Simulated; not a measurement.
# CH4IInO: a spread of methods and bases

Aim: run CH4IInO under a spread of inputs, and see what each costs and gives.

Computed with an electronic-structure code, Gaussian basis. Level: the settings change from run to run.

## Step 1: The geometry

An earlier PBE0-D4 in a triple-zeta def2 set relaxation fixed the geometry. In, I take a core potential in def2 sets; no spin-orbit term is included.

SMILES `O[CH2][InH][I]`, 8 atoms, charge 0, spin multiplicity 1.

Atoms are counted from 1 here; the program's logs count them from 0.

Bond lengths: O1–C2 1.400 Å, O1–H5 0.966 Å, C2–In3 2.176 Å, C2–H6 1.098 Å, C2–H7 1.091 Å, In3–I4 2.712 Å, In3–H8 1.709 Å. Angles: C2–O1–H5 109.5°, O1–C2–In3 111.7°, O1–C2–H6 112.6°, O1–C2–H7 107.9°, In3–C2–H6 107.6°, In3–C2–H7 109.2°, H6–C2–H7 107.7°, C2–In3–I4 102.2°, C2–In3–H8 144.0°, I4–In3–H8 113.8°.

## Step 2: B3LYP/def2-mTZVP

Set apart from the defaults: density fitting with def2-universal-jkfit, high accuracy.

in.yaml

```yaml
crystal:
  periodic: [false, false, false]
  atoms:
    - {symbol: O, position_ang: [-0.283387, 1.648520, -0.093805]}
    - {symbol: C, position_ang: [0.348974, 0.671759, 0.685095]}
    - {symbol: In, position_ang: [0.381047, -1.260328, -0.315648]}
    - {symbol: I, position_ang: [-1.833866, -1.135650, -1.875693]}
    - {symbol: H, position_ang: [-1.086913, 1.279802, -0.482030]}
    - {symbol: H, position_ang: [-0.134254, 0.531566, 1.661526]}
    - {symbol: H, position_ang: [1.373830, 0.999916, 0.866584]}
    - {symbol: H, position_ang: [1.234569, -2.735576, -0.446028]}
basis:
  gaussian: {orbitals: def2-mTZVP, fitting: {mean_field: def2-universal-jkfit}}
hamiltonian: {xc: {name: B3LYP}}
accuracy: high
output: {forces: true}
```

Started as:

```bash
$ dft run in.yaml --threads 2 --pin off --events-out ev --progress --plain --max-ram 4352MiB
```

The log of the run, cut to the lines that bear on the results:

```text
Functional definition: B3LYP
  name "B3LYP"
  cite "Stephens, Devlin, Chabalowski & Frisch, J. Phys. Chem. 98, 11623 (1994) doi:10.1021/j100096a001"
  cite "Becke, Phys. Rev. A 38, 3098 (1988) doi:10.1103/PhysRevA.38.3098"
  cite "Lee, Yang & Parr, Phys. Rev. B 37, 785 (1988) doi:10.1103/PhysRevB.37.785"
  cite "Vosko, Wilk & Nusair, Can. J. Phys. 58, 1200 (1980) doi:10.1139/p80-159"
[...]
660 factors; integrals over basis functions are off by at most 8.8e-1 eV
[...]
mean field -16427.86355699 eV, -603.7128505136 hartree, gradient 4.4e-8 eV, S^2 0.000000; 0 other end points of the search recorded, 0 dependent functions left out
[...]
reference -16427.86359871 eV, -603.7128520468 hartree; 32, 32 occupied and 95, 95 virtual orbitals, 660 factors
Total energy: -16427.86359871 eV, -603.7128520468 hartree
Atom 0 at    -0.283387     1.648520    -0.093805 Å, force     0.037623     0.392822    -0.111785 eV/Å
Atom 1 at     0.348974     0.671759     0.685095 Å, force     0.250143    -0.001275     0.456584 eV/Å
Atom 2 at     0.381047    -1.260328    -0.315648 Å, force     0.206110    -0.208600     0.036671 eV/Å
Atom 3 at    -1.833866    -1.135650    -1.875693 Å, force    -0.320012    -0.032814    -0.243566 eV/Å
Atom 4 at    -1.086913     1.279802    -0.482030 Å, force    -0.253528    -0.019974    -0.114013 eV/Å
Atom 5 at    -0.134254     0.531566     1.661526 Å, force     0.028373     0.034476    -0.022989 eV/Å
Atom 6 at     1.373830     0.999916     0.866584 Å, force    -0.053447     0.011622     0.012880 eV/Å
Atom 7 at     1.234569    -2.735576    -0.446028 Å, force     0.104737    -0.176257    -0.013781 eV/Å
Dipole moment:     0.407536    -0.210136     0.431808 e Å
```

It took 3.6 s on 2 threads of Intel Xeon Platinum 8488C, shared host.

Largest force 0.521 eV/Å, dipole 3.03 D.

## Step 3: CAM-B3LYP/def2-SVPD

Set apart from the defaults: D4 dispersion, the search for lower states set to full.

Changes to in.yaml since step 2:

```diff
@@ -12,5 +12,5 @@
 basis:
-  gaussian: {orbitals: def2-mTZVP, fitting: {mean_field: def2-universal-jkfit}}
-hamiltonian: {xc: {name: B3LYP}}
-accuracy: high
+  gaussian: {orbitals: def2-SVPD}
+hamiltonian: {xc: {name: CAM-B3LYP}, dispersion: d4}
+scf: {lower_state_search: full}
 output: {forces: true}
```

The command is unchanged.

The log of the run, cut to the lines that bear on the results:

```text
Functional definition: CAM-B3LYP
  name "CAM-B3LYP"
  cite "Yanai, Tew & Handy, Chem. Phys. Lett. 393, 51 (2004) doi:10.1016/j.cplett.2004.06.011"
  cite "Iikura, Tsuneda, Yanai & Hirao, J. Chem. Phys. 115, 3540 (2001) doi:10.1063/1.1383587"
  cite "Becke, Phys. Rev. A 38, 3098 (1988) doi:10.1103/PhysRevA.38.3098"
  cite "Lee, Yang & Parr, Phys. Rev. B 37, 785 (1988) doi:10.1103/PhysRevB.37.785"
  cite "Vosko, Wilk & Nusair, Can. J. Phys. 58, 1200 (1980) doi:10.1139/p80-159"
[...]
  # Exact exchange under (alpha + beta erf(omega r))/r, Becke's under what is left of 1/r.
[...]
1608 factors; integrals over basis functions are off by at most 1.1e-3 eV
544 factors; integrals over basis functions are off by at most 3.9e-5 eV
[...]
mean field -16420.51641800 eV, -603.4428481358 hartree, gradient 3.7e-5 eV, S^2 0.000000; 0 other end points of the search recorded, 0 dependent functions left out
[...]
reference -16420.51656130 eV, -603.4428534020 hartree; 32, 32 occupied and 110, 110 virtual orbitals, 1608 factors
Total energy: -16420.68203984 eV, -603.4489346261 hartree
Atom 0 at    -0.283387     1.648520    -0.093805 Å, force    -0.077691    -0.049032     0.036856 eV/Å
Atom 1 at     0.348974     0.671759     0.685095 Å, force     0.090752    -0.109626    -0.102896 eV/Å
Atom 2 at     0.381047    -1.260328    -0.315648 Å, force     0.080798    -0.123200    -0.018147 eV/Å
Atom 3 at    -1.833866    -1.135650    -1.875693 Å, force    -0.117138    -0.019741    -0.092770 eV/Å
Atom 4 at    -1.086913     1.279802    -0.482030 Å, force    -0.080856     0.121003    -0.096410 eV/Å
Atom 5 at    -0.134254     0.531566     1.661526 Å, force    -0.085766     0.045240     0.177579 eV/Å
Atom 6 at     1.373830     0.999916     0.866584 Å, force     0.190491     0.091177     0.067657 eV/Å
Atom 7 at     1.234569    -2.735576    -0.446028 Å, force    -0.000590     0.044180     0.028132 eV/Å
Dipole moment:     0.433354    -0.267246     0.440543 e Å
```

Run time: 5.5 s. Hardware: 2 threads of Intel Xeon Platinum 8488C, shared host; peak memory 0.53 GiB.

Largest force 0.222 eV/Å, dipole 3.23 D.

## Step 4: SPW92/def2-mTZVP

Options: charge +1, multiplicity 2, restricted open-shell orbitals, high accuracy, the search for lower states set to off.

Changes to in.yaml since step 3:

```diff
@@ -12,5 +12,7 @@
 basis:
-  gaussian: {orbitals: def2-SVPD}
-hamiltonian: {xc: {name: CAM-B3LYP}, dispersion: d4}
-scf: {lower_state_search: full}
-output: {forces: true}
+  gaussian: {orbitals: def2-mTZVP}
+total_charge: 1
+magnetization: {spin_polarized: false, initial_magnetization: 1}
+hamiltonian: {xc: {name: SPW92}}
+accuracy: high
+scf: {lower_state_search: off}
```

The command is unchanged.

The log of the run, cut to the lines that bear on the results:

```text
Functional definition: SPW92
  name "SPW92"
  cite "Dirac, Proc. Camb. Phil. Soc. 26, 376 (1930) doi:10.1017/S0305004100016108"
  cite "Slater, Phys. Rev. 81, 385 (1951) doi:10.1103/PhysRev.81.385"
  cite "Perdew & Wang, Phys. Rev. B 45, 13244 (1992) doi:10.1103/PhysRevB.45.13244"
[...]
2602 factors; integrals over basis functions are off by at most 7.2e-9 eV
[...]
mean field -16369.46716891 eV, -601.5668228342 hartree, gradient 1.9e-8 eV, S^2 0.750000; 0 other end points of the search recorded, 0 dependent functions left out
reference -16369.46717304 eV, -601.5668229860 hartree; 32, 31 occupied and 95, 96 virtual orbitals, 2602 factors
Total energy: -16369.46717304 eV, -601.5668229860 hartree
Checks for a lower state left out: stability, starts, cluster_reference, orbital_swaps, neighbouring_geometries, increment
```

It took 4.6 s on 2 threads of Intel Xeon Platinum 8488C, shared host.

## Step 5: B97M-V/def2-SVPD

Set apart from the defaults: multiplicity 3, finite nuclei.

Changes to in.yaml since step 4:

```diff
@@ -12,7 +12,4 @@
 basis:
-  gaussian: {orbitals: def2-mTZVP}
-total_charge: 1
-magnetization: {spin_polarized: false, initial_magnetization: 1}
-hamiltonian: {xc: {name: SPW92}}
-accuracy: high
-scf: {lower_state_search: off}
+  gaussian: {orbitals: def2-SVPD, nuclear_model: gaussian}
+magnetization: {spin_polarized: true, initial_magnetization: 2}
+hamiltonian: {xc: {name: B97M-V}}
```

The command is unchanged.

The log of the run, cut to the lines that bear on the results:

```text
Functional definition: B97M-V
  name "B97M-V"
  cite "Mardirossian & Head-Gordon, J. Chem. Phys. 142, 074111 (2015) doi:10.1063/1.4907719"
  cite "Becke, J. Chem. Phys. 107, 8554 (1997) doi:10.1063/1.475007"
  cite "Vydrov & Van Voorhis, J. Chem. Phys. 133, 244103 (2010) doi:10.1063/1.3521275"
  # Of w^i u^j: cxij and so on, Table III.
[...]
  gx(w, u) = cx00 + cx01*u + cx02*u^2 + (cx10 + cx11*u)*w
  gss(w, u) = css00 + css02*u^2 + css10*w + (css32*w^3 + css42*w^4)*u^2
  gos(w, u) = cos00 + cos01*u + cos03*u^3 + cos10*w + cos32*w^3*u^2
[...]
      + integral(e_c_pw_mod_opposite_spin*gos(b97_w_opposite, b97_u_opposite)) + vv10(b, c)
1344 factors; their error is unknown
[...]
mean field -16417.36235382 eV, -603.3269384151 hartree, gradient 7.2e-6 eV, S^2 2.003554; 10 other end points of the search recorded, 0 dependent functions left out
reference -16417.36244768 eV, -603.3269418642 hartree; 33, 31 occupied and 109, 111 virtual orbitals, 1344 factors
Total energy: -16417.36244768 eV, -603.3269418642 hartree
```

Run time: 32 s. Hardware: 2 threads of Intel Xeon Platinum 8488C, shared host; peak memory 0.65 GiB.

⟨S²⟩ 2.004.

## Step 6: wB97X/def2-mTZVP

Options: multiplicity 3, finite nuclei, high accuracy.

Changes to in.yaml since step 5:

```diff
@@ -12,4 +12,5 @@
 basis:
-  gaussian: {orbitals: def2-SVPD, nuclear_model: gaussian}
+  gaussian: {orbitals: def2-mTZVP, nuclear_model: gaussian}
 magnetization: {spin_polarized: true, initial_magnetization: 2}
-hamiltonian: {xc: {name: B97M-V}}
+hamiltonian: {xc: {name: wB97X}}
+accuracy: high
```

The command is unchanged.

The log of the run, cut to the lines that bear on the results:

```text
Functional definition: wB97X
  name "wB97X"
  cite "Chai & Head-Gordon, J. Chem. Phys. 128, 084106 (2008) doi:10.1063/1.2834918"
  cite "Becke, J. Chem. Phys. 107, 8554 (1997) doi:10.1063/1.475007"
[...]
  # The coefficients of nought are those of the uniform gas.
[...]
      + exact_x_lr(omega)
[...]
      + integral(e_c_pw_opposite_spin*poly(b97_u_opposite, 1, cos1, cos2, cos3, cos4))
2602 factors; integrals over basis functions are off by at most 5.7e-9 eV
533 factors; integrals over basis functions are off by at most 1.5e-9 eV
[...]
mean field -16420.68437253 eV, -603.4490203507 hartree, gradient 5.1e-8 eV, S^2 2.006601; 6 other end points of the search recorded, 0 dependent functions left out
reference -16420.68437104 eV, -603.4490202960 hartree; 33, 31 occupied and 94, 96 virtual orbitals, 2602 factors
Total energy: -16420.68437104 eV, -603.4490202960 hartree
```

It took 52 s on 2 threads of Intel Xeon Platinum 8488C, shared host; peak memory 1.6 GiB.

⟨S²⟩ 2.007.

## Step 7: B3LYP/def2-TZVP

Set apart from the defaults: multiplicity 3, D3(BJ) dispersion.

Changes to in.yaml since step 6:

```diff
@@ -12,5 +12,5 @@
 basis:
-  gaussian: {orbitals: def2-mTZVP, nuclear_model: gaussian}
+  gaussian: {orbitals: def2-TZVP}
 magnetization: {spin_polarized: true, initial_magnetization: 2}
-hamiltonian: {xc: {name: wB97X}}
-accuracy: high
+hamiltonian: {xc: {name: B3LYP}, dispersion: d3bj}
+output: {forces: true}
```

Launched as before.

The log of the run, cut to the lines that bear on the results:

```text
Functional definition: B3LYP
  name "B3LYP"
  cite "Stephens, Devlin, Chabalowski & Frisch, J. Phys. Chem. 98, 11623 (1994) doi:10.1021/j100096a001"
  cite "Becke, Phys. Rev. A 38, 3098 (1988) doi:10.1103/PhysRevA.38.3098"
  cite "Lee, Yang & Parr, Phys. Rev. B 37, 785 (1988) doi:10.1103/PhysRevB.37.785"
  cite "Vosko, Wilk & Nusair, Can. J. Phys. 58, 1200 (1980) doi:10.1139/p80-159"
[...]
1383 factors; their error is unknown
[...]
mean field -16426.92056758 eV, -603.6781962920 hartree, gradient 1.1e-5 eV, S^2 2.005603; 9 other end points of the search recorded, 0 dependent functions left out
[...]
reference -16426.92084676 eV, -603.6782065517 hartree; 33, 31 occupied and 153, 155 virtual orbitals, 1383 factors
Total energy: -16427.27056588 eV, -603.6910584923 hartree
Atom 0 at    -0.283387     1.648520    -0.093805 Å, force     1.046405    -0.962094     0.261336 eV/Å
Atom 1 at     0.348974     0.671759     0.685095 Å, force    -0.345623     2.935262     0.954286 eV/Å
Atom 2 at     0.381047    -1.260328    -0.315648 Å, force     0.413258    -1.752056    -0.825017 eV/Å
Atom 3 at    -1.833866    -1.135650    -1.875693 Å, force    -0.475367     0.140411    -0.085267 eV/Å
Atom 4 at    -1.086913     1.279802    -0.482030 Å, force    -0.443087     0.089708     0.104952 eV/Å
Atom 5 at    -0.134254     0.531566     1.661526 Å, force    -0.378328    -0.524284    -0.397080 eV/Å
Atom 6 at     1.373830     0.999916     0.866584 Å, force     0.042895    -0.222046    -0.271831 eV/Å
Atom 7 at     1.234569    -2.735576    -0.446028 Å, force     0.139847     0.295099     0.258621 eV/Å
Dipole moment:     0.056107     0.408553     0.467635 e Å
```

Run time: 21 s. Hardware: 2 threads of Intel Xeon Platinum 8488C, shared host; peak memory 0.75 GiB.

Largest force 3.106 eV/Å, dipole 2.99 D, ⟨S²⟩ 2.006.

## Step 8: B3LYP5/def2-TZVPP

Options: relativity set to none, the search for lower states set to off.

Changes to in.yaml since step 7:

```diff
@@ -12,5 +12,5 @@
 basis:
-  gaussian: {orbitals: def2-TZVP}
-magnetization: {spin_polarized: true, initial_magnetization: 2}
-hamiltonian: {xc: {name: B3LYP}, dispersion: d3bj}
+  gaussian: {orbitals: def2-TZVPP}
+hamiltonian: {xc: {name: B3LYP5}, pseudopotentials: {relativity: none}}
+scf: {lower_state_search: off}
 output: {forces: true}
```

Launched as before.

The log of the run, cut to the lines that bear on the results:

```text
Functional definition: B3LYP5
  name "B3LYP5"
  cite "Stephens, Devlin, Chabalowski & Frisch, J. Phys. Chem. 98, 11623 (1994) doi:10.1021/j100096a001"
  cite "Becke, Phys. Rev. A 38, 3098 (1988) doi:10.1103/PhysRevA.38.3098"
  cite "Lee, Yang & Parr, Phys. Rev. B 37, 785 (1988) doi:10.1103/PhysRevB.37.785"
  cite "Vosko, Wilk & Nusair, Can. J. Phys. 58, 1200 (1980) doi:10.1139/p80-159"
[...]
1443 factors; their error is unknown
[...]
mean field -16424.28357654 eV, -603.5812886585 hartree, gradient 7.9e-6 eV, S^2 0.000000; 0 other end points of the search recorded, 0 dependent functions left out
[...]
reference -16424.28384626 eV, -603.5812985706 hartree; 32, 32 occupied and 186, 186 virtual orbitals, 1443 factors
Total energy: -16424.28384626 eV, -603.5812985706 hartree
Atom 0 at    -0.283387     1.648520    -0.093805 Å, force    -0.154736     0.203919    -0.150792 eV/Å
Atom 1 at     0.348974     0.671759     0.685095 Å, force     0.229796     0.045998     0.385799 eV/Å
Atom 2 at     0.381047    -1.260328    -0.315648 Å, force     0.169673    -0.193680     0.035193 eV/Å
Atom 3 at    -1.833866    -1.135650    -1.875693 Å, force    -0.234869    -0.030617    -0.183876 eV/Å
Atom 4 at    -1.086913     1.279802    -0.482030 Å, force    -0.034757     0.072795    -0.030707 eV/Å
Atom 5 at    -0.134254     0.531566     1.661526 Å, force     0.030513     0.007171    -0.045402 eV/Å
Atom 6 at     1.373830     0.999916     0.866584 Å, force    -0.056708    -0.019584    -0.002783 eV/Å
Atom 7 at     1.234569    -2.735576    -0.446028 Å, force     0.051089    -0.086001    -0.007432 eV/Å
Dipole moment:     0.402156    -0.200716     0.429644 e Å
Checks for a lower state left out: stability, starts, cluster_reference, orbital_swaps, neighbouring_geometries, increment
```

Run time: 4.3 s. Hardware: 2 threads of Intel Xeon Platinum 8488C, shared host; peak memory 0.62 GiB.

Largest force 0.451 eV/Å, dipole 2.99 D.

## Step 9: B97/def2-TZVPP

Changes to in.yaml since step 8:

```diff
@@ -13,4 +13,3 @@
   gaussian: {orbitals: def2-TZVPP}
-hamiltonian: {xc: {name: B3LYP5}, pseudopotentials: {relativity: none}}
-scf: {lower_state_search: off}
+hamiltonian: {xc: {name: B97}}
 output: {forces: true}
```

The command is unchanged.

The log of the run, cut to the lines that bear on the results:

```text
Functional definition: B97
  name "B97"
  cite "Becke, J. Chem. Phys. 107, 8554 (1997) doi:10.1063/1.475007"
[...]
      + integral(e_c_pw_opposite_spin*poly(b97_u_opposite, cos0, cos1, cos2))
1443 factors; their error is unknown
[...]
mean field -16426.87401376 eV, -603.6764854704 hartree, gradient 2.1e-5 eV, S^2 0.000000; 0 other end points of the search recorded, 0 dependent functions left out
[...]
reference -16426.87404336 eV, -603.6764865584 hartree; 32, 32 occupied and 186, 186 virtual orbitals, 1443 factors
Total energy: -16426.87404336 eV, -603.6764865584 hartree
Atom 0 at    -0.283387     1.648520    -0.093805 Å, force    -0.151094     0.214642    -0.151077 eV/Å
Atom 1 at     0.348974     0.671759     0.685095 Å, force     0.137082    -0.009089     0.234652 eV/Å
Atom 2 at     0.381047    -1.260328    -0.315648 Å, force     0.123576    -0.149627     0.024385 eV/Å
Atom 3 at    -1.833866    -1.135650    -1.875693 Å, force    -0.183368    -0.030063    -0.144787 eV/Å
Atom 4 at    -1.086913     1.279802    -0.482030 Å, force     0.009359     0.045860     0.000782 eV/Å
Atom 5 at    -0.134254     0.531566     1.661526 Å, force    -0.003466    -0.002698     0.032099 eV/Å
Atom 6 at     1.373830     0.999916     0.866584 Å, force     0.021616     0.008534     0.011544 eV/Å
Atom 7 at     1.234569    -2.735576    -0.446028 Å, force     0.046295    -0.077559    -0.007597 eV/Å
Dipole moment:     0.404682    -0.196326     0.429095 e Å
```

Wall time 9 s (2 threads of Intel Xeon Platinum 8488C, shared host); peak memory 0.7 GiB.

Largest force 0.303 eV/Å, dipole 2.99 D.

## Step 10: SVWN5/def2-mTZVPP

Set apart from the defaults: atoms shaken by 0.03 Å, finite nuclei, the search for lower states set to light.

in.yaml

```yaml
crystal:
  periodic: [false, false, false]
  atoms:
    - {symbol: O, position_ang: [-0.263743, 1.656008, -0.084032]}
    - {symbol: C, position_ang: [0.298213, 0.683803, 0.668801]}
    - {symbol: In, position_ang: [0.353683, -1.263232, -0.292897]}
    - {symbol: I, position_ang: [-1.829065, -1.133275, -1.883372]}
    - {symbol: H, position_ang: [-1.119926, 1.292782, -0.497088]}
    - {symbol: H, position_ang: [-0.114464, 0.524614, 1.644675]}
    - {symbol: H, position_ang: [1.373464, 1.010625, 0.907897]}
    - {symbol: H, position_ang: [1.265706, -2.665490, -0.474005]}
basis:
  gaussian: {orbitals: def2-mTZVPP, nuclear_model: gaussian}
hamiltonian: {xc: {name: SVWN5}}
scf: {lower_state_search: light}
```

Launched as before.

The log of the run:

```text
Functional definition: SVWN5
  name "SVWN5"
  cite "Dirac, Proc. Camb. Phil. Soc. 26, 376 (1930) doi:10.1017/S0305004100016108"
  cite "Slater, Phys. Rev. 81, 385 (1951) doi:10.1103/PhysRev.81.385"
  cite "Vosko, Wilk & Nusair, Can. J. Phys. 58, 1200 (1980) doi:10.1139/p80-159"
  exchange = slater_x
  correlation = vwn5_c
1244 factors; their error is unknown
mean field evaluation 1: about -16368.5733 eV, gradient 7.0e1 eV
mean field evaluation 2: about -16243.5332 eV, gradient 2.0e2 eV
mean field evaluation 4: about -16378.1300 eV, gradient 2.2e1 eV
mean field evaluation 8: about -16378.9342 eV, gradient 2.8e-1 eV
mean field evaluation 16: about -16378.9232 eV, gradient 1.3e-4 eV
mean field -16378.92320513 eV, -601.9143257557 hartree, gradient 3.1e-5 eV, S^2 0.000000; 0 other end points of the search recorded, 0 dependent functions left out
reference -16378.92325318 eV, -601.9143275215 hartree; 32, 32 occupied and 103, 103 virtual orbitals, 1244 factors
Total energy: -16378.92325318 eV, -601.9143275215 hartree
```

It took 0.85 s on 2 threads of Intel Xeon Platinum 8488C, shared host.

## Step 11: All runs side by side

```tsv
level	charge	multiplicity	geometry	functions	energy (eV)	time
B3LYP/def2-mTZVP	0	1	relaxed	127	-16427.864	3.6 s
CAM-B3LYP/def2-SVPD	0	1	relaxed	142	-16420.682	5.5 s
SPW92/def2-mTZVP	1	2	relaxed	127	-16369.467	4.6 s
B97M-V/def2-SVPD	0	3	relaxed	142	-16417.362	32 s
wB97X/def2-mTZVP	0	3	relaxed	127	-16420.684	52 s
B3LYP/def2-TZVP	0	3	relaxed	186	-16427.271	21 s
B3LYP5/def2-TZVPP	0	1	relaxed	218	-16424.284	4.3 s
B97/def2-TZVPP	0	1	relaxed	218	-16426.874	9 s
SVWN5/def2-mTZVPP	0	1	shaken	135	-16378.923	0.85 s
```

## Step 12: Summary of results

| quantity | value |
| --- | --- |
| runs | 9 |
| quickest | SVWN5/def2-mTZVPP, 0.85 s |
| slowest | wB97X/def2-mTZVP, 52 s |
| spread of total energies, same state and geometry | 7.2 eV |
| dipole, same state and geometry | 2.99 to 3.23 D |

**Reading.** Run time spans a factor of 61, from SVWN5/def2-mTZVPP to wB97X/def2-mTZVP. The jobs differ in tasks and options as well as level. At the PBE0-D4/def2-TZVP geometry and in the same state, runs without warnings or point charges leave forces up to 0.52 eV/Å (B3LYP/def2-mTZVP). At that geometry and state the dipole changes by 8 % between the lowest and highest value.
